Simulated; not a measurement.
# HfTaNO3: a test of stability by relaxation, part 2 of 3

This session takes HfTaNO3 and sets out to relax the cell and break the symmetry and see whether a relaxation comes back.

DFT PBE, scalar-relativistic, plane waves, PAW. The steps go on from the part before.

## 4. The undisturbed cell

Input file input.yaml:

```yaml
crystal:
  lattice:
    - [3.5109095226, 0.0, 0.0]
    - [0.0, 3.6016394892, 0.0]
    - [0.0, 0.0, 5.3194456781]
  atoms:
    - { symbol: Hf, position: [0.0, 0.0, 0.2358977829] }
    - { symbol: Ta, position: [0.5, 0.5, 0.7615019] }
    - { symbol: "N", position: [0.5, 0.0, 0.9272693515] }
    - { symbol: O, position: [0.0, 0.5, 0.578262889] }
    - { symbol: O, position: [0.5, 0.0, 0.4378615522] }
    - { symbol: O, position: [0.0, 0.5, 0.0592065244] }
basis:
  ecutwfc: 420
kpoints:
  mp_grid: { grid: [6, 6, 4] }
hamiltonian:
  xc: pbe
scf:
  occupations: { method: gaussian, width: 0.05 }
output:
  forces: true
  stress: true
  eigenvalues: true
```

Launch:

```console
$ dft run input.yaml --threads 1 --pin off --max-ram 2560MiB --backend cpu --events-out ev --progress --plain --runs-dir out
```

Log:

```text
Warning: RAYON_NUM_THREADS=1 ignored (pool sized by the plan → 1); use --threads N
Engine: dft, x86_64-unknown-linux-gnu
Pseudopotentials: kind: paw
Pseudopotential: Hf, paw, valence charge 26, recommended cutoff 420 eV (normal), Hf.paw
Pseudopotential: Ta, paw, valence charge 13, recommended cutoff 420 eV (normal), Ta.paw
Pseudopotential: N, paw, valence charge 5, recommended cutoff 420 eV (normal), N.paw
Pseudopotential: O, paw, valence charge 6, recommended cutoff 420 eV (normal), O.paw
Functional definition: PBE
  parameter kappa = 0.804
  parameter beta = 0.06672455060314922
  exchange = pbe_x(kappa = kappa, mu = beta*pi^2/3)
  correlation = pbe_c(beta = beta)
Crystal: 6 atoms, lattice volume = 67.265 Å³
Basis set: ecut = 420 eV, 1295 PW (Γ), exchange–correlation on 48×50×72 points (8 copies of the dense FFT grid, shifted against one another)
Bands: 38, of which v1, the nominal top of the filled ones, is band 31 counted from 1 (30 counted from 0)
Symmetry: 4 space group operations
Space group: Pmm2 (ITA 25), of the structure as read, at distance tolerance 4.1e-5 Å
k-points: 48 of 144 (time reversal used)
Non-local potential: Hf, projectors of the file, l = 0: 3, l = 1: 2, l = 2: 2, l = 3: 3
Non-local potential: Ta, projectors of the file, l = 0: 3, l = 1: 2, l = 2: 2, l = 3: 1
Non-local potential: N, projectors of the file, l = 0: 2, l = 1: 2, l = 2: 1
Non-local potential: O, projectors of the file, l = 0: 2, l = 1: 2, l = 2: 1
PAW form: soft (Blöchl's): semilocal exchange-correlation on the pseudo side does not see the compensation charge
PAW one-centre angular grid: Hf, 590 points (default); XC on 64 Gauss nodes
PAW one-centre angular grid: Ta, 590 points (default); XC on 64 Gauss nodes
PAW one-centre angular grid: N, 110 points (default); XC on 64 Gauss nodes
PAW one-centre angular grid: O, 110 points (default); XC on 64 Gauss nodes
Initial density: superposition of atomic densities (neutral atoms: chi_scale 0, normalization atom), corrected by the library's trained network
Initial wavefunctions: pseudopotential atomic-orbital guess
Functional: x = pbe(κ = 0.804, μ = 0.2195149727645171), c = pbe(β = 0.06672455060314922)
SCF iter   1: F=—  HF=-27747.635863 eV  |F-HF|=—  |Δ(HF+E_count)|=         —  Δρ=5.02e-3  dr2=9.63e-3  ethr=1.77e-3  ⟨swp⟩=5.9  Hψ=7501  notcnv=0  defer=3
preconditioner: auto → Resta (q_TF=auto, 2.691 Å⁻¹)  ε∞=5.5  [insulator: Δε(μ)=1.924 eV  Ē_g=15.351 eV  σ=0.050 eV  W_gap=1.00  n_scr=20 (ndim 8)  ℏωp=32.6 eV  f_vac=0.028  D(μ)=0.00/eV (n_scr^D=0)  ε∞_Penn≈5.5]
SCF iter   2: F=—  HF=-27747.635454 eV  |F-HF|=—  |Δ(HF+E_count)|=   4.09e-4  Δρ=2.52e-3  dr2=2.14e-3  ethr=1.55e-5  ⟨swp⟩=2.0  Hψ=2619  notcnv=0  defer=15
SCF iter   3: F=—  HF=-27747.635727 eV  |F-HF|=—  |Δ(HF+E_count)|=   2.74e-4  Δρ=9.97e-4  dr2=5.82e-4  ethr=3.45e-6  ⟨swp⟩=2.0  Hψ=2761  notcnv=0  defer=3
automatic band count: iteration 3 solves 37 bands in place of 38: the levels show a gap, and the empty bands left out lie too high to hold charge; the band table lists the bands solved (type scf.n_extra_bands for more)
SCF iter   4: F=—  HF=-27747.635716 eV  |F-HF|=—  |Δ(HF+E_count)|=   1.10e-5  Δρ=2.28e-4  dr2=4.65e-5  ethr=9.40e-7  ⟨swp⟩=2.0  Hψ=2776  notcnv=0  defer=3
SCF iter   5: F=—  HF=-27747.635698 eV  |F-HF|=—  |Δ(HF+E_count)|=   1.84e-5  Δρ=1.29e-4  dr2=1.19e-5  ethr=7.50e-8  ⟨swp⟩=2.0  Hψ=3157  notcnv=0  defer=3
SCF iter   6: F=—  HF=-27747.635694 eV  |F-HF|=—  |Δ(HF+E_count)|=   3.31e-6  Δρ=4.42e-5  dr2=1.38e-6  ethr=1.91e-8  ⟨swp⟩=2.0  Hψ=3157  notcnv=0  defer=3
SCF iter   7: F=—  HF=-27747.635695 eV  |F-HF|=—  |Δ(HF+E_count)|=   6.50e-7  Δρ=2.43e-5  dr2=4.13e-7  ethr=2.22e-9  ⟨swp⟩=2.0  Hψ=2731  notcnv=0  defer=3
SCF iter   8: F=-27747.635695 eV  HF=-27747.635695 eV  |F-HF|=1.13e-8  |Δ(HF+E_count)|=   9.39e-8  Δρ=9.24e-6  dr2=4.97e-8  ethr=1.61e-10  ⟨swp⟩=6.0  Hψ=8154  notcnv=0
SCF 1 converged in 8 iterations: F = -27747.635695 eV  dr2 = 4.97e-8
SCF converged after 8 iterations
Free energy (F): -27747.635695 eV
Harris-Foulkes:  -27747.635695 eV  (|F-HF|=1.13e-8)
Internal energy: -27747.635695 eV  (E = F + TS)
E sigma→0 (E₀):  -27747.635695 eV
Fermi energy:    15.573260 eV
--- Per-component energies (eV) ---
  E_band       = -127.362310
  E_kinetic    = 1441.228023
  E_local      = -7584.755299  (includes V_loc(G=0)·N_el)
  E_nonlocal   = -1039.394152
  E_hartree    = 3349.221780
  E_xc         = -799.581471
  E_vxc        = -828.676256  (∫ρ·V_xc dr)
  E_paw        = -15925.105140  (= ΣΔE_a)
  E_vpaw       = 1185.784907  (= ΣTr[D̂ρ^β])
  E_aug_tail   = 0.007715  (compensation charges beyond the density's cutoff)
  E_ewald      = -7189.257151
  E_smearing   = -0.000000  (= −TS)
  E_closure    = -0.000000  (closes the sum)
  Σ components = -27747.635695   (vs F -27747.635695, Δ=0.00e0)
--- Forces (eV/Å), atoms counted from 1 ---
  atom   1  Hf    -0.00000000     0.00000000    -0.00223234
  atom   2  Ta     0.00000000    -0.00000000    -0.00283877
  atom   3  N      0.00000000    -0.00000000     0.00292089
  atom   4  O      0.00000000    -0.00000000     0.00117085
  atom   5  O     -0.00000000     0.00000000     0.00060906
  atom   6  O     -0.00000000     0.00000000     0.00030153
  max |Σ_I F_I| component: 6.88e-5 eV/Å
--- Stress (GPa, compression-positive) ---
       -0.007920      -0.000000      -0.000000
       -0.000000       0.018292      -0.000000
       -0.000000      -0.000000       0.009717
  P = ⅓ Tr σ = 0.0067 GPa (0.067 kbar)
--- Band table (eV; the first three rows and the last of 48) ---
  k-point 0: bands = ["-54.0251", "-46.8788", "-20.6216", "-20.5104", "-20.2670", "-15.7119", "-15.6265", "-15.4687", "-4.7691", "-3.3011", "-2.9029", "1.4830", "3.2434", "3.2475", "3.2673", "3.2749", "3.2808", "3.2959", "3.4018", "7.9343", "8.4631", "8.8743", "8.8844", "10.5679", "10.7787", "11.3628", "11.7389", "12.5138", "13.0958", "13.6173", "14.4259", "16.5357", "17.3467", "18.8996", "19.2246", "19.5647", "20.9847"]
  k-point 1: bands = ["-54.0251", "-46.8788", "-20.6209", "-20.5103", "-20.2670", "-15.7166", "-15.6267", "-15.4688", "-4.5869", "-3.5549", "-2.8386", "1.3900", "3.2435", "3.2477", "3.2670", "3.2722", "3.2808", "3.2955", "3.3781", "8.3509", "8.5770", "9.0348", "9.4928", "10.1900", "10.2188", "11.0497", "11.8272", "12.7507", "12.7778", "13.1680", "14.5046", "16.5846", "17.4898", "18.8060", "19.1566", "20.2414", "21.1875"]
  k-point 2: bands = ["-54.0251", "-46.8788", "-20.6202", "-20.5102", "-20.2669", "-15.7213", "-15.6270", "-15.4690", "-4.2266", "-3.9667", "-2.7931", "1.2983", "3.2437", "3.2480", "3.2667", "3.2712", "3.2807", "3.2950", "3.3554", "8.7373", "9.2006", "9.3342", "9.7118", "9.8153", "9.9511", "10.7287", "11.3621", "12.0878", "12.9009", "13.2801", "14.5874", "16.6373", "17.7156", "18.7096", "19.0886", "21.2155", "21.3972"]
  k-point 47: bands = ["-54.0186", "-46.8673", "-20.7071", "-20.5745", "-20.3867", "-15.9153", "-15.7708", "-15.6069", "-3.4184", "-3.1831", "-2.7026", "2.1228", "3.2088", "3.2347", "3.2530", "3.2642", "3.2767", "3.2987", "3.3218", "8.4650", "8.6148", "8.6874", "9.0908", "10.7331", "10.9870", "11.2667", "11.3594", "11.7671", "13.1042", "13.1889", "13.7041", "17.1894", "18.4913", "18.7291", "19.1603", "19.5637", "19.5983"]
```

Wall time 23 s (1 thread of Intel Xeon at 2.50GHz (Skylake/Cascade Lake), shared host); peak memory 0.41 GiB.

The reference gives a free energy of -27747.6357 eV, pressure 0.01 GPa, largest force 0.003 eV/Å and gap on the mesh 1.92 eV.

## 5. The disturbance

Cell sheared at random, sigma 0.1, atoms nudged by 0.01 Å. Displacements in the unstrained cell, with the mean shift removed:

```
atom  ux (Å)  uy (Å)  uz (Å)
 Hf1  -0.003   0.005   0.014
 Ta2  -0.021   0.006  -0.015
  N3   0.011  -0.009   0.013
  O4   0.015  -0.006  -0.014
  O5  -0.005   0.002   0.003
  O6   0.004   0.001  -0.001
```

Strain (xx, yy, zz, yz, xz, xy; engineering shear): (0.0624, -0.0119, -0.0505, -0.0937, 0.0288, 0.2254).

## 6. The disturbed cell, one point

Input file input.yaml:

```yaml
crystal:
  lattice:
    - [3.7300729618, 0.3957292717, 0.050618749]
    - [0.405955825, 3.5588615356, -0.1686760764]
    - [0.0766934278, -0.2491263294, 5.0505679391]
  atoms:
    - { symbol: Hf, position: [-0.0009562398, 0.001462867, 0.2384382324] }
    - { symbol: Ta, position: [0.4938978971, 0.5016239287, 0.7587709957] }
    - { symbol: "N", position: [0.503114872, -0.0025719231, 0.9297944071] }
    - { symbol: O, position: [0.0043428576, 0.4984706275, 0.5756815303] }
    - { symbol: O, position: [0.4985593727, 0.0006233342, 0.4383396055] }
    - { symbol: O, position: [0.0010412405, 0.5003911656, 0.058975229] }
basis:
  ecutwfc: 420
kpoints:
  mp_grid: { grid: [6, 6, 4] }
hamiltonian:
  xc: pbe
scf:
  occupations: { method: gaussian, width: 0.05 }
output:
  forces: true
  stress: true
  eigenvalues: true
  write_density: true
  write_potential: true
  elf: true
  volumetric_format: npy
```

Launch:

```console
$ dft run input.yaml --threads 1 --pin off --max-ram 2560MiB --backend cpu --events-out ev --progress --plain --runs-dir out
```

Log:

```text
Warning: RAYON_NUM_THREADS=1 ignored (pool sized by the plan → 1); use --threads N
[... 11 set-up lines as earlier in the session ...]
Crystal: 6 atoms, lattice volume = 66.053 Å³
Basis set: ecut = 420 eV, 1287 PW (Γ), exchange–correlation on 54×48×72 points (8 copies of the dense FFT grid, shifted against one another)
Bands: 38, of which v1, the nominal top of the filled ones, is band 31 counted from 1 (30 counted from 0)
Symmetry: 1 space group operations
Space group: P1 (ITA 1), of the structure as read, at distance tolerance 4.0e-5 Å
k-points: 76 of 144 (time reversal used)
[... 12 set-up lines as earlier in the session ...]
SCF iter   1: F=—  HF=-27745.341456 eV  |F-HF|=—  |Δ(HF+E_count)|=         —  Δρ=7.44e-3  dr2=2.33e-2  ethr=1.77e-3  ⟨swp⟩=5.9  Hψ=11846  notcnv=0  defer=12
preconditioner: auto → Resta (q_TF=auto, 2.700 Å⁻¹)  ε∞=5.8  [insulator: Δε(μ)=0.536 eV  Ē_g=15.040 eV  σ=0.050 eV  W_gap=1.00  n_scr=22 (ndim 8)  ℏωp=32.9 eV  f_vac=0.021  D(μ)=0.00/eV (n_scr^D=0)  ε∞_Penn≈5.8]
SCF iter   2: F=—  HF=-27745.338776 eV  |F-HF|=—  |Δ(HF+E_count)|=   2.68e-3  Δρ=3.82e-3  dr2=5.20e-3  ethr=3.76e-5  ⟨swp⟩=2.3  Hψ=4436  notcnv=0  defer=47
SCF iter   3: F=—  HF=-27745.338647 eV  |F-HF|=—  |Δ(HF+E_count)|=   1.29e-4  Δρ=1.61e-3  dr2=1.64e-3  ethr=8.39e-6  ⟨swp⟩=2.0  Hψ=3812  notcnv=0  defer=47
SCF iter   4: F=—  HF=-27745.338533 eV  |F-HF|=—  |Δ(HF+E_count)|=   1.14e-4  Δρ=4.06e-4  dr2=1.12e-4  ethr=2.65e-6  ⟨swp⟩=2.0  Hψ=4146  notcnv=0  defer=47
SCF iter   5: F=—  HF=-27745.338549 eV  |F-HF|=—  |Δ(HF+E_count)|=   1.57e-5  Δρ=2.44e-4  dr2=4.27e-5  ethr=1.80e-7  ⟨swp⟩=2.0  Hψ=4496  notcnv=0  defer=47
SCF iter   6: F=—  HF=-27745.338464 eV  |F-HF|=—  |Δ(HF+E_count)|=   8.47e-5  Δρ=6.03e-5  dr2=2.34e-6  ethr=6.89e-8  ⟨swp⟩=2.0  Hψ=4265  notcnv=0  defer=47
SCF iter   7: F=—  HF=-27745.338466 eV  |F-HF|=—  |Δ(HF+E_count)|=   1.90e-6  Δρ=4.12e-5  dr2=1.14e-6  ethr=3.77e-9  ⟨swp⟩=2.0  Hψ=4386  notcnv=0  defer=47
SCF iter   8: F=-27745.338466 eV  HF=-27745.338466 eV  |F-HF|=4.11e-8  |Δ(HF+E_count)|=   5.60e-8  Δρ=1.15e-5  dr2=7.29e-8  ethr=1.61e-10  ⟨swp⟩=11.2  Hψ=21077  notcnv=0
SCF 1 converged in 8 iterations: F = -27745.338466 eV  dr2 = 7.29e-8
SCF converged after 8 iterations
Free energy (F): -27745.338466 eV
Harris-Foulkes:  -27745.338466 eV  (|F-HF|=4.11e-8)
Internal energy: -27745.338466 eV  (E = F + TS)
E sigma→0 (E₀):  -27745.338466 eV
Fermi energy:    15.668942 eV
--- Per-component energies (eV) ---
  E_band       = -99.623376
  E_kinetic    = 1442.962348
  E_local      = -7439.043448  (includes V_loc(G=0)·N_el)
  E_nonlocal   = -1038.792405
  E_hartree    = 3288.981209
  E_xc         = -799.613094
  E_vxc        = -828.792560  (∫ρ·V_xc dr)
  E_paw        = -15924.974499  (= ΣΔE_a)
  E_vpaw       = 1186.075406  (= ΣTr[D̂ρ^β])
  E_aug_tail   = 0.007703  (compensation charges beyond the density's cutoff)
  E_ewald      = -7274.866280
  E_smearing   = -0.000000  (= −TS)
  E_closure    = 0.000000  (closes the sum)
  Σ components = -27745.338466   (vs F -27745.338466, Δ=0.00e0)
--- Forces (eV/Å), atoms counted from 1 ---
  atom   1  Hf     0.25536839     1.66777590     1.39395445
  atom   2  Ta    -0.18096998    -0.89641254    -0.87204338
  atom   3  N      0.06964828     0.44169589     0.22458109
  atom   4  O     -0.70543609     0.19070968     0.19410965
  atom   5  O      0.67086008    -0.23803939    -0.63264521
  atom   6  O     -0.10942861    -1.16579003    -0.30805432
  max |Σ_I F_I| component: 9.77e-5 eV/Å
--- Stress (GPa, compression-positive) ---
      -11.976285     -39.123913      -4.937702
      -39.123913       2.067034       8.465336
       -4.937702       8.465334      20.712119
  P = ⅓ Tr σ = 3.6010 GPa (36.010 kbar)
--- Band table (eV; the first three rows and the last of 76) ---
  k-point 0: bands = ["-53.4997", "-46.5749", "-20.1219", "-20.0357", "-19.7409", "-15.4676", "-15.3549", "-15.1171", "-4.3314", "-2.7302", "-2.1426", "1.8078", "3.5014", "3.5212", "3.5693", "3.5978", "3.6018", "3.6338", "3.6935", "8.4983", "9.0566", "9.3484", "9.5300", "10.4304", "10.9758", "11.5747", "12.6573", "12.9568", "14.1566", "14.4374", "15.2137", "15.9551", "16.8186", "19.6176", "19.8919", "20.5932", "20.9297", "21.8292"]
  k-point 1: bands = ["-53.4997", "-46.5749", "-20.1201", "-20.0354", "-19.7408", "-15.4761", "-15.3560", "-15.1173", "-4.1104", "-2.9655", "-2.1372", "1.6731", "3.5011", "3.5195", "3.5688", "3.5978", "3.6018", "3.6266", "3.6764", "8.9538", "9.1716", "9.5834", "9.9917", "10.1237", "11.0233", "11.7299", "12.1736", "12.7263", "13.6136", "14.2857", "15.1932", "16.1461", "16.9881", "19.1273", "19.5606", "20.6680", "21.2278", "22.2652"]
  k-point 2: bands = ["-53.4997", "-46.5750", "-20.1184", "-20.0350", "-19.7407", "-15.4847", "-15.3569", "-15.1174", "-3.6024", "-3.5021", "-2.1138", "1.5402", "3.5008", "3.5182", "3.5684", "3.5977", "3.6017", "3.6224", "3.6585", "9.2094", "9.4720", "10.0279", "10.3012", "10.4445", "10.7920", "11.6784", "11.9296", "12.1395", "12.7537", "14.3841", "15.1643", "16.4465", "17.7832", "17.9332", "19.2202", "20.7414", "21.7669", "22.2918"]
  k-point 75: bands = ["-53.4955", "-46.5670", "-20.1222", "-20.0825", "-19.8972", "-15.6608", "-15.3584", "-15.3435", "-3.0298", "-2.6392", "-1.9360", "2.4059", "3.4960", "3.5163", "3.5303", "3.5709", "3.5857", "3.6288", "3.6377", "8.9813", "9.0524", "9.1064", "9.4688", "11.1966", "11.3142", "11.5970", "11.9781", "12.1888", "13.5294", "14.0626", "14.5349", "17.2038", "18.1535", "18.9746", "19.2162", "19.8555", "19.9896", "20.2923"]
```

Run time: 48 s. Hardware: 1 thread of Intel Xeon at 2.50GHz (Skylake/Cascade Lake), shared host; peak memory 0.46 GiB.

Density in a lattice plane of the grid's cell (edges 3.75 and 5.06 Å, at 0.001 of the third edge), which holds Hf and N and O.

Ten even steps from '0' (0.03 e/Å³) to '9' (33.51 e/Å³):
```
000000000110000000
000000000100000000
000000000000000000
000000000000000000
000000000000000000
000000000000000000
000000000000000000
000000000000000000
000000000000000000
000000001110000000
000000011211000000
000000011111000000
221000000100000012
653100000000000135
984100000000000148
874100000000000147
432000000000000023
110000000000000001
000000000000000000
000000000000000000
```
Columns run along the first of these edges and rows up along the second, over one cell in 18 and 20 even steps from the bottom left corner. Atoms in the plane (fractional): Hf at (1.00, 0.24), N at (0.50, 0.93), O at (0.50, 0.44).

ELF in the same plane.

Ten even steps from ' ' (0.02) to '@' (0.85):
```
    ..--**%%@@##--..--##@@%%**--    
    ..==##%%@@##==::--##%%%%**--..  
    ..==**%%@@@@%%####%%@@%%**--..  
    ..::++**%%%%@@@@@@%%%%**==::    
      ..::--==++******++==--..      
          ..................        
            ....::::......          
        ..::==**####**++==::..      
        ::++%%@@@@@@@@%%##++::      
      ..==##@@@@%%##%%@@@@##--..    
....  ..--##@@%%++--++%%@@##--......
**++--::::**@@@@##++**@@@@**::::==**
@@@@##==::==%%@@@@@@@@@@%%==::++%%@@
@@@@@@##--::==##%%%%%%##==::==##@@@@
%%@@@@%%++....--==++==--....++%%@@@@
@@@@@@@@++..  ..........  ..++%%@@@@
@@@@@@##==....::::::::::....--##@@@@
%%##**==::::==**##%%##**==::..--**##
----::..::++%%@@@@@@@@@@%%++::..::--
      ..==%%@@@@##**##@@@@%%==..    
```
Columns run along the first of these edges and rows up along the second, over one cell in 18 and 20 even steps from the bottom left corner. Atoms in the plane (fractional): Hf at (1.00, 0.24), N at (0.50, 0.93), O at (0.50, 0.44).

Both are smooth fields of the valence electrons: close to the nuclei they are not physical.

Outside the cores ELF peaks at 0.86 in the shell around N, 0.7 Å from N; 0.85 in the shell around O, 0.6 Å from O.

(Part 2 of 3 ends here.)
